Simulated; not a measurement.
# (HBe-mu-Br)2 (Be₂H₂Br₂): reading failed and doubtful runs

3 inputs were typed for (HBe-mu-Br)2 (Be₂H₂Br₂). Each is run as it stands; the log then has to tell whether the result can be used.

The runs use an electronic-structure code, Gaussian basis; the settings change from run to run.

## 1. The relaxed structure

The geometry comes from an earlier relaxation with B3LYP-D4 in a triple-zeta def2 set; it is a stationary point.

6 atoms, charge 0, spin multiplicity 1.

Atoms are counted from 1 here; the program's logs count them from 0.

Bond lengths: Be1–H2 1.327 Å, Be1–Br3 2.177 Å, Be1–Br6 2.177 Å, Br3–Be4 2.177 Å, Be4–H5 1.327 Å, Be4–Br6 2.177 Å. Angles: H2–Be1–Br3 129.3°, H2–Be1–Br6 129.4°, Br3–Be1–Br6 101.3°, Be1–Br3–Be4 78.7°, Br3–Be4–H5 129.4°, Br3–Be4–Br6 101.3°, H5–Be4–Br6 129.3°, Be1–Br6–Be4 78.7°.

## 2. Try 1

in.yaml

```yaml
crystal:
  periodic: [false, false, false]
  atoms:
    - {symbol: Be, position_ang: [0.678108, -0.389863, -1.137366]}
    - {symbol: H, position_ang: [1.342194, -0.760309, -2.224709]}
    - {symbol: Br, position_ang: [-0.226102, 1.532166, -0.659992]}
    - {symbol: Be, position_ang: [-0.680102, 0.389174, 1.136401]}
    - {symbol: H, position_ang: [-1.321452, 0.767497, 2.234639]}
    - {symbol: Br, position_ang: [0.207354, -1.538655, 0.651016]}
basis:
  gaussian: {orbitals: "6-31G*", fitting: {mean_field: cc-pVTZ-jkfit}}
hamiltonian: {xc: {name: B97}}
scf: {omitted_lower_state_checks: [starts]}
```

Command:

```sh
> dft run in.yaml --threads 4 --pin off --events-out ev --progress --plain --max-ram 3916MiB
```

The program printed:

```text
Functional definition: B97
  name "B97"
  cite "Becke, J. Chem. Phys. 107, 8554 (1997) doi:10.1063/1.475007"
  parameter cx = 0.1943
  parameter cx0 = 0.8094
  parameter cx1 = 0.5073
  parameter cx2 = 0.7481
  parameter css0 = 0.1737
  parameter css1 = 2.3487
  parameter css2 = -2.4868
  parameter cos0 = 0.9454
  parameter cos1 = 0.7471
  parameter cos2 = -4.5961
  exchange = spin_sum(e_x_unif_s*poly(b97_u_x, cx0, cx1, cx2)) + cx*exact_x
  correlation = spin_sum(e_c_pw_same_spin*poly(b97_u_same, css0, css1, css2))
      + integral(e_c_pw_opposite_spin*poly(b97_u_opposite, cos0, cos1, cos2))
these checks for a lower state are left out or cut short: starts
Error: <dir> the basis set cc-pVTZ-JKFIT has no functions for Be
```

It took 0.15 s on 4 threads of Intel Xeon at 2.50GHz, shared host.

What is wrong: Refused before any calculation. The fitting set named has no entry for an element of this molecule. Cure: leave the fitting key out, or name a set that covers all elements and suits the basis.

## 3. Try 2

in.yaml

```yaml
crystal:
  periodic: [false, false, false]
  atoms:
    - {symbol: Be, position_ang: [0.678108, -0.389863, -1.137366]}
    - {symbol: H, position_ang: [1.342194, -0.760309, -2.224709]}
    - {symbol: Br, position_ang: [-0.226102, 1.532166, -0.659992]}
    - {symbol: Be, position_ang: [-0.680102, 0.389174, 1.136401]}
    - {symbol: H, position_ang: [-1.321452, 0.767497, 2.234639]}
    - {symbol: Br, position_ang: [0.207354, -1.538655, 0.651016]}
basis:
  gaussian: {orbitals: x2c-TZVPPall}
total_charge: 1
magnetization: {spin_polarized: true, initial_magnetization: 1}
hamiltonian: {xc: {name: B3LYP-D3}, dispersion: d3bjatm}
scf: {omitted_lower_state_checks: [starts]}
output: {forces: true}
```

The command is unchanged.

The program printed:

```text
Error: YAML parse error: error: line 14 column 19: hamiltonian.xc: no functional is named "B3LYP-D3"; the names, which are not case-sensitive, are SVWN5, SPW92, PBE, PBE0, PBEsol, revPBE, revPBE0, RPBE, rPW86-PBE, HSE06, wPBEh, LC-wPBE, HISS, HF, BLYP, B3LYP, B3LYP5, BHLYP, CAM-B3LYP, r2SCAN, r2SCANh, r2SCAN0, r2SCAN50, B97, wB97, wB97X, wB97X-V, B97M-V, wB97M-V, B2PLYP, B2GP-PLYP, PBE0-DH, PBE-QIDH
  --> <input>:14:19
   |
12 | total_charge: 1
13 | magnetization: {spin_polarized: true, initial_magnetization: 1}
14 | hamiltonian: {xc: {name: B3LYP-D3}, dispersion: d3bjatm}
   |                   ^ hamiltonian.xc: no functional is named "B3LYP-D3"; the names, which are not case-sensitive, are SVWN5, SPW92, PBE, PBE0, PBEsol, revPBE, revPBE0, RPBE, rPW86-PBE, HSE06, wPBEh, LC-wPBE, HISS, HF, BLYP, B3LYP, B3LYP5, BHLYP, CAM-B3LYP, r2SCAN, r2SCANh, r2SCAN0, r2SCAN50, B97, wB97, wB97X, wB97X-V, B97M-V, wB97M-V, B2PLYP, B2GP-PLYP, PBE0-DH, PBE-QIDH
15 | scf: {omitted_lower_state_checks: [starts]}
16 | output: {forces: true}
   |
```

Wall time 0.05 s (4 threads of Intel Xeon at 2.50GHz, shared host).

Diagnosis: Refused before any calculation. The method's name isn't one that the program takes here. It also asks for charge 1 and multiplicity 2, another species or state than the molecule above. To mend it, name a functional that the program knows, and set charge and spin to those of the species named.

## 4. Try 3

in.yaml

```yaml
crystal:
  periodic: [true, true, true]
  atoms:
    - {symbol: Be, position_ang: [0.678108, -0.389863, -1.137366]}
    - {symbol: H, position_ang: [1.342194, -0.760309, -2.224709]}
    - {symbol: Br, position_ang: [-0.226102, 1.532166, -0.659992]}
    - {symbol: Be, position_ang: [-0.680102, 0.389174, 1.136401]}
    - {symbol: H, position_ang: [-1.321452, 0.767497, 2.234639]}
    - {symbol: Br, position_ang: [0.207354, -1.538655, 0.651016]}
basis:
  gaussian: {orbitals: def2-TZVPP}
hamiltonian: {xc: {name: revPBE}, dispersion: d3bj}
scf: {lower_state_search: off}
```

Launched as before.

The program printed:

```text
Error: YAML parse error: error: line 2 column 3: crystal: missing field `lattice` (a structure is typed as `lattice` and `atoms`, a molecule's as `atoms` in Å alone, or read from a run's directory, `checkpoint`)
 --> <input>:2:3
  |
1 | crystal:
2 |   periodic: [true, true, true]
  |   ^ crystal: missing field `lattice` (a structure is typed as `lattice` and `atoms`, a molecule's as `atoms` in Å alone, or read from a run's directory, `checkpoint`)
3 |   atoms:
4 |     - {symbol: Be, position_ang: [0.678108, -0.389863, -1.137366]}
  |
```

Run time: 0.06 s. Hardware: 4 threads of Intel Xeon at 2.50GHz, shared host.

What is wrong: The program refused the input. The molecule is marked periodic without a cell. To mend it, set periodic to false, or give a lattice.

## 5. How the tries ended

| try | level | ended | cause | time |
| --- | --- | --- | --- | --- |
| 1 | B97/6-31G* | refused | the fitting set named has no entry for an element of this molecule | 0.15 s |
| 2 | B3LYP-D3/x2c-TZVPPall | refused | the method's name isn't one that the program takes here | 0.05 s |
| 3 | revPBE/def2-TZVPP | refused | the molecule is marked periodic without a cell | 0.06 s |

3 refused. A refusal costs next to no computing time.
